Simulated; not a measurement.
# Ta2Si: element swaps in one structure, part 3 of 3

The structure type of Ta2Si is kept and its elements are changed: Si → C, Ta → Nb. Wanted are volume, gap and formation energy of each.

DFT r2SCAN, scalar-relativistic, plane waves, PAW. The steps go on from the part before.

### Step 5. Relaxing cell and atoms (Nb2C)

Contents of input.yaml:

```yaml
crystal:
  lattice:
    - [-2.7584669722, 2.7584669722, 2.5631312764]
    - [2.7584669722, -2.7584669722, 2.5631312764]
    - [2.7584669722, 2.7584669722, -2.5631312764]
  atoms:
    - { symbol: Nb, position: [0.676175921, 0.823824079, 0.5] }
    - { symbol: Nb, position: [0.823824079, 0.323824079, 0.147648158] }
    - { symbol: Nb, position: [0.323824079, 0.176175921, 0.5] }
    - { symbol: Nb, position: [0.176175921, 0.676175921, 0.852351842] }
    - { symbol: C, position: [0.25, 0.25, 0.0] }
    - { symbol: C, position: [0.75, 0.75, 0.0] }
basis:
  ecutwfc: 500
kpoints:
  mp_grid: { grid: [10, 10, 10] }
hamiltonian:
  xc: r2scan
scf:
  occupations: { method: gaussian, width: 0.1 }
output:
  forces: true
  stress: true
  eigenvalues: true
relax:
  adjacent_minimum: "off"
  f_tol: 0.01
  max_steps: 60
  cell: { stress_tol: 0.1 }
```

Run with:

```sh
$ dft run input.yaml --threads 1 --pin off --max-ram 2560MiB --backend cpu --events-out ev --progress --plain --runs-dir out
```

The program printed:

```text
Warning: RAYON_NUM_THREADS=1 ignored (pool sized by the plan → 1); use --threads N
Engine: dft, x86_64-unknown-linux-gnu
Pseudopotentials: kind: paw
Pseudopotential: Nb, paw, valence charge 13, recommended cutoff 500 eV (meta_gga), Nb.paw
Pseudopotential: C, paw, valence charge 4, recommended cutoff 500 eV (meta_gga), C.paw
Functional definition: r2SCAN
  parameter k0 = 0.174
  parameter k1 = 0.065
  parameter a1 = 4.9479
  exchange = r2scan_x(k0 = k0, k1 = k1, a1 = a1)
  correlation = r2scan_c
Crystal: 6 atoms, lattice volume = 78.013 Å³
Basis set: ecut = 500 eV, 2001 PW (Γ), exchange–correlation on 144×144×144 points (64 copies of the dense FFT grid, shifted against one another)
Bands: 36, of which v1, the nominal top of the filled ones, is band 30 counted from 1 (29 counted from 0)
Symmetry: 16 space group operations
Space group: I4/mcm (ITA 140), of the structure as read, at distance tolerance 4.3e-5 Å
k-points: 102 of 1000
Non-local potential: Nb, projectors of the file, l = 0: 3, l = 1: 2, l = 2: 2, l = 3: 1
Non-local potential: C, projectors of the file, l = 0: 2, l = 1: 2, l = 2: 1
PAW form: soft (Blöchl's): semilocal exchange-correlation on the pseudo side does not see the compensation charge
PAW frozen core: Nb, regenerated for the run's functional (the file was generated under x = pbe(κ = 0.804, μ = 0.2195149727645171), c = pbe(β = 0.06672455060314922))
PAW frozen core: C, regenerated for the run's functional (the file was generated under x = pbe(κ = 0.804, μ = 0.2195149727645171), c = pbe(β = 0.06672455060314922))
PAW one-centre angular grid: Nb, 590 points (default); XC on 160 Gauss nodes
PAW one-centre angular grid: C, 302 points (default); XC on 239 of its mesh's 2573 points in the sphere
Initial density: superposition of atomic densities (neutral atoms: chi_scale 0, normalization atom), corrected by the library's trained network
Initial wavefunctions: pseudopotential atomic-orbital guess
Functional: x = r2scan, c = r2scan; τ floored in thin density (d = 2e-4 eV/Å³)
SCF iter   1: F=—  HF=-18758.984880 eV  |F-HF|=—  |Δ(HF+E_count)|=         —  Δρ=1.13e-2  dr2=4.80e-2  dr2_τ=2.05e-1  ethr=1.77e-3  ⟨swp⟩=4.3  Hψ=13405  notcnv=0
preconditioner: auto → Kerker (q_TF=auto, 2.611 Å⁻¹)  [metal: Δε(μ)=0.003 eV  Ē_g=6.226 eV  σ=0.100 eV  W_gap=0.01  n_scr=18 (ndim 8)  ℏωp=22.2 eV  f_vac=0.000  D(μ)=2.62/eV (n_scr^D=18)]
SCF iter   2: F=—  HF=-18759.027243 eV  |F-HF|=—  |Δ(HF+E_count)|=   4.24e-2  Δρ=6.64e-3  dr2=1.62e-2  dr2_τ=7.68e-4  ethr=8.00e-5  ⟨swp⟩=2.0  Hψ=6054  notcnv=0  defer=23
SCF iter   3: F=—  HF=-18759.027174 eV  |F-HF|=—  |Δ(HF+E_count)|=   6.84e-5  Δρ=8.82e-4  dr2=9.22e-4  dr2_τ=1.23e-4  ethr=2.70e-5  ⟨swp⟩=2.4  Hψ=6307  notcnv=0  defer=23
SCF iter   4: F=—  HF=-18759.027122 eV  |F-HF|=—  |Δ(HF+E_count)|=   5.23e-5  Δρ=2.95e-4  dr2=6.47e-5  dr2_τ=1.47e-5  ethr=1.54e-6  ⟨swp⟩=2.0  Hψ=4903  notcnv=0  defer=23
SCF iter   5: F=—  HF=-18759.027127 eV  |F-HF|=—  |Δ(HF+E_count)|=   4.77e-6  Δρ=9.44e-5  dr2=7.11e-6  dr2_τ=2.62e-7  ethr=1.08e-7  ⟨swp⟩=2.0  Hψ=4922  notcnv=0  defer=24
SCF iter   6: F=—  HF=-18759.027128 eV  |F-HF|=—  |Δ(HF+E_count)|=   1.31e-6  Δρ=2.01e-5  dr2=2.36e-7  dr2_τ=8.77e-9  ethr=1.19e-8  ⟨swp⟩=2.1  Hψ=4944  notcnv=0  defer=24
SCF iter   7: F=-18759.027128 eV  HF=-18759.027128 eV  |F-HF|=2.79e-9  |Δ(HF+E_count)|=   1.49e-7  Δρ=3.12e-6  dr2=4.58e-9  dr2_τ=6.44e-10  ethr=1.67e-10  ⟨swp⟩=8.7  Hψ=13911  notcnv=0
SCF 1 converged in 7 iterations: F = -18759.027128 eV  dr2 = 4.58e-9
relax step   1: F+E_penalty+E_count = -18759.02712818 eV  Δ(F+E_penalty+E_count) = +0.000e0 eV  max|allowed force component| = 3.533e-2 eV/Å  Δτ_max = 0.0000 Å  P = +0.187 GPa  Ω = 78.013 Å³  (7 SCF iters, dr2 threshold 1.00e-7 eV, accepted)
Crystal: 6 atoms, lattice volume = 78.242 Å³
Initial density: handed on by an earlier stage of this run
Initial wavefunctions: those handed on with the density
iter 1 solved again at ethr=1.24e-6 eV; its pass at ethr=3.10e-3 eV (dr2=7.41e-4 eV) is discarded
SCF iter   1: F=—  HF=-18759.015774 eV  |F-HF|=—  |Δ(HF+E_count)|=         —  Δρ=1.14e-3  dr2=7.24e-4  dr2_τ=1.89e-2  ethr=1.24e-6  ⟨swp⟩=2.7  Hψ=18603  notcnv=0
preconditioner: auto → Kerker (q_TF=auto, 2.610 Å⁻¹)  [metal: Δε(μ)=0.019 eV  Ē_g=6.188 eV  σ=0.100 eV  W_gap=0.10  n_scr=18 (ndim 8)  ℏωp=22.2 eV  f_vac=0.000  D(μ)=2.53/eV (n_scr^D=16)]
SCF iter   2: F=—  HF=-18759.026997 eV  |F-HF|=—  |Δ(HF+E_count)|=   1.12e-2  Δρ=7.83e-4  dr2=2.40e-4  dr2_τ=1.81e-5  ethr=1.21e-6  ⟨swp⟩=2.0  Hψ=6758  notcnv=0
SCF iter   3: F=—  HF=-18759.027125 eV  |F-HF|=—  |Δ(HF+E_count)|=   1.27e-4  Δρ=2.15e-4  dr2=2.58e-5  dr2_τ=4.19e-6  ethr=4.00e-7  ⟨swp⟩=3.0  Hψ=6932  notcnv=0
SCF iter   4: F=—  HF=-18759.027134 eV  |F-HF|=—  |Δ(HF+E_count)|=   9.50e-6  Δρ=6.45e-5  dr2=2.80e-6  dr2_τ=1.72e-7  ethr=4.30e-8  ⟨swp⟩=2.3  Hψ=6285  notcnv=0
SCF iter   5: F=—  HF=-18759.027134 eV  |F-HF|=—  |Δ(HF+E_count)|=   3.62e-8  Δρ=2.77e-5  dr2=5.24e-7  dr2_τ=4.64e-8  ethr=4.67e-9  ⟨swp⟩=2.1  Hψ=4564  notcnv=0
SCF iter   6: F=-18759.027134 eV  HF=-18759.027134 eV  |F-HF|=2.46e-8  |Δ(HF+E_count)|=   6.61e-8  Δρ=8.42e-6  dr2=6.93e-8  dr2_τ=7.07e-9  ethr=2.96e-10  ⟨swp⟩=4.5  Hψ=12121  notcnv=0
SCF 2 converged in 6 iterations: F = -18759.027134 eV  dr2 = 6.93e-8
relax step   2: F+E_penalty+E_count = -18759.02713409 eV  Δ(F+E_penalty+E_count) = -5.918e-6 eV  max|allowed force component| = 2.077e-2 eV/Å  Δτ_max = 0.0076 Å  P = -0.447 GPa  Ω = 78.242 Å³  energy of the carried Pulay correction = -1.271e-4 eV  (6 SCF iters, dr2 threshold 1.78e-7 eV, accepted)
Crystal: 6 atoms, lattice volume = 78.095 Å³
iter 1 solved again at ethr=1.63e-7 eV; its pass at ethr=3.10e-3 eV (dr2=9.76e-5 eV) is discarded
SCF iter   1: F=—  HF=-18759.025572 eV  |F-HF|=—  |Δ(HF+E_count)|=         —  Δρ=4.47e-4  dr2=9.79e-5  dr2_τ=3.17e-3  ethr=1.63e-7  ⟨swp⟩=2.0  Hψ=18103  notcnv=0
preconditioner: auto → Kerker (q_TF=auto, 2.611 Å⁻¹)  [metal: Δε(μ)=0.003 eV  Ē_g=6.196 eV  σ=0.100 eV  W_gap=0.02  n_scr=18 (ndim 8)  ℏωp=22.2 eV  f_vac=0.000  D(μ)=2.59/eV (n_scr^D=18)]
SCF iter   2: F=—  HF=-18759.027581 eV  |F-HF|=—  |Δ(HF+E_count)|=   2.01e-3  Δρ=3.24e-4  dr2=4.07e-5  dr2_τ=2.99e-6  ethr=1.63e-7  ⟨swp⟩=2.0  Hψ=6764  notcnv=0
SCF iter   3: F=—  HF=-18759.027603 eV  |F-HF|=—  |Δ(HF+E_count)|=   2.21e-5  Δρ=9.10e-5  dr2=4.94e-6  dr2_τ=8.66e-7  ethr=6.79e-8  ⟨swp⟩=3.0  Hψ=7005  notcnv=0
SCF iter   4: F=-18759.027604 eV  HF=-18759.027604 eV  |F-HF|=9.68e-9  |Δ(HF+E_count)|=   1.35e-6  Δρ=2.93e-5  dr2=4.11e-7  dr2_τ=5.18e-8  ethr=1.00e-9  ⟨swp⟩=3.4  Hψ=15999  notcnv=0
SCF 3 converged in 4 iterations: F = -18759.027604 eV  dr2 = 4.11e-7
relax step   3: F+E_penalty+E_count = -18759.02760397 eV  Δ(F+E_penalty+E_count) = -4.699e-4 eV  max|allowed force component| = 4.576e-4 eV/Å  Δτ_max = 0.0030 Å  P = -0.014 GPa  Ω = 78.095 Å³  energy of the carried Pulay correction = -4.538e-5 eV  (4 SCF iters, dr2 threshold 6.00e-7 eV, accepted)
Initial wavefunctions: pseudopotential atomic-orbital guess (no wavefunctions were taken with the density)
iter 1 solved again at ethr=8.58e-9 eV; its pass at ethr=3.10e-3 eV (dr2=5.15e-6 eV) is discarded
SCF iter   1: F=—  HF=-18759.027650 eV  |F-HF|=—  |Δ(HF+E_count)|=         —  Δρ=2.93e-5  dr2=4.10e-7  dr2_τ=6.83e-8  ethr=8.58e-9  ⟨swp⟩=4.7  Hψ=25416  notcnv=0
preconditioner: auto → Kerker (q_TF=auto, 2.611 Å⁻¹)  [metal: Δε(μ)=0.000 eV  Ē_g=6.196 eV  σ=0.100 eV  W_gap=0.00  n_scr=18 (ndim 8)  ℏωp=22.2 eV  f_vac=0.000  D(μ)=2.59/eV (n_scr^D=16)]
SCF iter   2: F=—  HF=-18759.027649 eV  |F-HF|=—  |Δ(HF+E_count)|=   1.22e-7  Δρ=1.74e-5  dr2=1.88e-7  dr2_τ=1.97e-8  ethr=6.84e-10  ⟨swp⟩=1.5  Hψ=3841  notcnv=0
SCF iter   3: F=—  HF=-18759.027650 eV  |F-HF|=—  |Δ(HF+E_count)|=   1.16e-8  Δρ=2.64e-6  dr2=7.32e-9  dr2_τ=9.73e-10  ethr=3.13e-10  ⟨swp⟩=2.0  Hψ=4832  notcnv=0
SCF iter   4: F=—  HF=-18759.027650 eV  |F-HF|=—  |Δ(HF+E_count)|=  5.28e-10  Δρ=8.19e-7  dr2=8.30e-10  dr2_τ=2.05e-10  ethr=1.22e-11  ⟨swp⟩=2.5  Hψ=5933  notcnv=0
SCF iter   5: F=-18759.027650 eV  HF=-18759.027650 eV  |F-HF|=3.64e-12  |Δ(HF+E_count)|=  2.91e-11  Δρ=2.13e-7  dr2=1.94e-11  dr2_τ=5.22e-12  ethr=1.00e-12  ⟨swp⟩=4.4  Hψ=12048  notcnv=0
SCF 4 converged in 5 iterations: F = -18759.027650 eV  dr2 = 1.94e-11
relax step   4: F+E_penalty+E_count = -18759.02764951 eV  Δ(F+E_penalty+E_count) = -4.554e-5 eV  max|allowed force component| = 6.165e-4 eV/Å  Δτ_max = 0.0000 Å  P = -0.014 GPa  Ω = 78.095 Å³  stress off target by 2.16e-2 GPa  SCF on the basis re-selected at this cell (its energy is not comparable with the rows above)  (5 SCF iters)
basis re-selected at this cell: Δ(F+E_penalty+E_count) = -4.554e-5 eV, ΔP = -0.000 GPa vs the last step (what re-selecting the basis moved, of the pressure what is left beyond the Pulay correction that the steps carried, after the strain that the cell walked since its last selection, with what the two solves' SCF thresholds leave and, on support functions, any second-order correction that the steps lacked; it is no measure of the basis error at this ecutwfc). This SCF's stress stands 2.16e-2 GPa from its target on what of the cell is left free (relax.cell.stress_tol is 1.00e-1 GPa) and its largest allowed force component is 6.16e-4 eV/Å (relax.f_tol is 1.00e-2 eV/Å): within both
SCF converged after 5 iterations
Free energy (F): -18759.027650 eV
Harris-Foulkes:  -18759.027650 eV  (|F-HF|=3.64e-12)
Internal energy: -18759.014690 eV  (E = F + TS)
E sigma→0 (E₀):  -18759.021170 eV
Entropy (-TS):   -0.012960 eV (-2.160 meV/atom)
Fermi energy:    19.080594 eV
--- Per-component energies (eV) ---
  E_band       = -200.434026
  E_kinetic    = 1754.595200
  E_local      = -2664.224446  (includes V_loc(G=0)·N_el)
  E_nonlocal   = 526.502397
  E_hartree    = 820.369009
  E_xc         = -776.275265
  E_vxc        = -1081.027158  (∫ρ·V_xc dr)
  E_paw        = -12560.436927  (= ΣΔE_a)
  E_vpaw       = -443.100653  (= ΣTr[D̂ρ^β])
  E_aug_tail   = 0.000021  (compensation charges beyond the density's cutoff)
  E_vtau       = 66.082621  (kinetic-family band-sum trace: ∫τ·v_τ [+ j·A + Jᵃ·Aᵃ] dr)
  E_ewald      = -5858.725408
  E_core_change = -0.819270  (= ΣΔE_core)
  E_smearing   = -0.012960  (= −TS)
  E_closure    = -0.000000  (closes the sum)
  Σ components = -18759.027650   (vs F -18759.027650, Δ=0.00e0)
--- Forces (eV/Å), atoms counted from 1 ---
  atom   1  Nb    -0.00061647     0.00061647    -0.00000000
  atom   2  Nb    -0.00061647    -0.00061647     0.00000000
  atom   3  Nb     0.00061647    -0.00061647    -0.00000000
  atom   4  Nb     0.00061647     0.00061647     0.00000000
  atom   5  C      0.00000000     0.00000000     0.00000000
  atom   6  C      0.00000000    -0.00000000     0.00000000
  max |Σ_I F_I| component: 1.63e-16 eV/Å
--- Stress (GPa, compression-positive) ---
       -0.021590      -0.000000       0.000000
       -0.000000      -0.021590       0.000000
        0.000000      -0.000000       0.000030
  P = ⅓ Tr σ = -0.0144 GPa (-0.144 kbar)
--- Band table (eV; the first three rows and the last of 102) ---
  k-point 0: bands = ["-37.7796", "-37.5006", "-37.4114", "-37.4114", "-13.6338", "-13.4280", "-13.4280", "-13.3660", "-13.3660", "-13.2884", "-12.9170", "-12.6613", "-12.5110", "-12.4669", "-12.2826", "-12.2826", "5.5261", "7.5716", "14.2735", "14.3945", "15.0866", "15.0866", "15.2637", "15.7000", "15.7000", "16.7312", "16.7312", "17.4993", "18.0314", "18.4951", "20.1348", "20.7206", "21.5339", "21.5339", "21.5720", "22.1727"]
  k-point 1: bands = ["-37.7706", "-37.5049", "-37.4165", "-37.4116", "-13.6314", "-13.4410", "-13.4292", "-13.3804", "-13.3617", "-13.2373", "-12.8854", "-12.6474", "-12.5476", "-12.4667", "-12.3291", "-12.2824", "5.6091", "7.6346", "14.0053", "14.1225", "15.3135", "15.3305", "15.3834", "15.5440", "15.7251", "16.5747", "16.7033", "17.5875", "17.9796", "18.5359", "20.0471", "20.3976", "21.0494", "21.6748", "21.9512", "22.3896"]
  k-point 2: bands = ["-37.7450", "-37.5161", "-37.4316", "-37.4120", "-13.6105", "-13.4732", "-13.4323", "-13.3735", "-13.3470", "-13.1408", "-12.8248", "-12.6407", "-12.6122", "-12.4666", "-12.4467", "-12.2921", "5.8346", "7.8086", "13.6285", "13.6851", "15.1281", "15.4951", "15.4995", "15.5806", "15.8304", "16.6138", "16.6483", "17.6841", "17.8866", "18.8116", "19.7395", "19.9154", "20.6277", "21.8396", "22.0875", "22.3790"]
  k-point 101: bands = ["-37.5784", "-37.5554", "-37.5554", "-37.4176", "-13.8373", "-13.6963", "-13.6505", "-13.2061", "-13.2061", "-13.1810", "-12.6896", "-12.5106", "-12.4795", "-12.4795", "-12.3617", "-12.3617", "7.3999", "9.2575", "11.8223", "13.2118", "13.2118", "13.8315", "13.8315", "15.8546", "17.7714", "18.1085", "18.1684", "18.2685", "18.2685", "18.6538", "18.7286", "19.0447", "19.0671", "19.0671", "21.0954", "21.5253"]
--- Relaxed structure (3 steps of the walk, 3 accepted, 1 SCFs on fresh bases) ---
  F+E_penalty+E_count = -18759.02764951 eV   max|allowed force component| = 6.165e-4 eV/Å   (the final SCF, on the basis selected at the relaxed cell)
  cell:  # Å, volume = 78.0946 Å³
    - [-2.759828707681921, 2.759828707681921, 2.563284423152125]
    - [2.759828707681921, -2.759828707681921, 2.563284423152125]
    - [2.759828707681921, 2.759828707681921, -2.563284423152125]
  atoms:
    - { symbol: Nb, position: [0.6767580118884127, 0.8232419881115873, 0.5] }
    - { symbol: Nb, position: [0.8232419881115873, 0.32324198811158733, 0.1464839762231747] }
    - { symbol: Nb, position: [0.32324198811158733, 0.17675801188841264, 0.5] }
    - { symbol: Nb, position: [0.17675801188841264, 0.6767580118884126, 0.8535160237768252] }
    - { symbol: C, position: [0.25, 0.25, 6.550753150283373e-20] }
    - { symbol: C, position: [0.7500000000000001, 0.7500000000000001, 6.550753150283369e-20] }
```

Wall time 4.4 min (1 thread of Intel Xeon at 2.50GHz (Skylake/Cascade Lake), shared host); peak memory 0.77 GiB.

The steps of the relaxation:

| step | E - E(step 1) (eV/cell) | largest force component (eV/Å) | pressure (GPa) | volume (Å³) |
| --- | --- | --- | --- | --- |
| 1 | 0.0000 | 0.0353 | 0.19 | 78.01 |
| 2 | 0.0000 | 0.0208 | -0.45 | 78.24 |
| 3 | -0.0005 | 0.0005 | -0.01 | 78.09 |
| 4 | -0.0005 | 0.0006 | -0.01 | 78.09 |

Step 1 is the start. Step 4 repeats the geometry before it on a plane-wave basis chosen anew for that cell, so its energy need not be comparable with the rows above.

Lengths and angles in the start's conventional setting:

|  | before | after | change |
| --- | --- | --- | --- |
| a (Å) | 5.517 | 5.520 | 0.0 % |
| b (Å) | 5.517 | 5.520 | 0.0 % |
| c (Å) | 5.126 | 5.127 | 0.0 % |
| volume (Å³/atom) | 13.00 | 13.02 | +0.1 % |
| shortest distance (Å) | 2.404 | 2.404 | 0.0 % |
| space group (0.01 Å) | I4/mcm | I4/mcm | same |

Forces and stress were held to the start's 16 operations: a distortion of lower symmetry was not tested.

### Step 6. The crystals compared

Lengths are those of the vectors of the cell that was run:

```csv
swap,formula,volume (Å³/atom),a (Å),b (Å),c (Å),gap (eV),space group,ΔH_f (eV/atom)
none,Ta2Si,16.01,5.040,5.040,5.040,metal,I4/mcm (140),-0.611
"Si → C, Ta → Nb",Nb2C,13.02,4.669,4.669,4.669,metal,I4/mcm (140),-0.194
```

Lengths are those of the computed cell. ΔH_f is taken against the elements in their standard states, computed with the same functional; temperature and zero-point motion are left out.

### Step 7. Summary of results

The summary covers parts 1 to 3.

```
              quantity                                                value
Si → C, Ta → Nb (Nb2C)  13.02 Å³/atom, gap none (metal), ΔH_f -0.19 eV/atom
```

In words: The volume per atom moves by -18.7 % with Si → C, Ta → Nb. Both are metals at this level. Ta2Si has the lowest formation energy in this structure (-0.61 eV/atom). A negative value alone does not show stability: other structures and competing compounds were not computed. Spin-orbit coupling is left out for Ta.
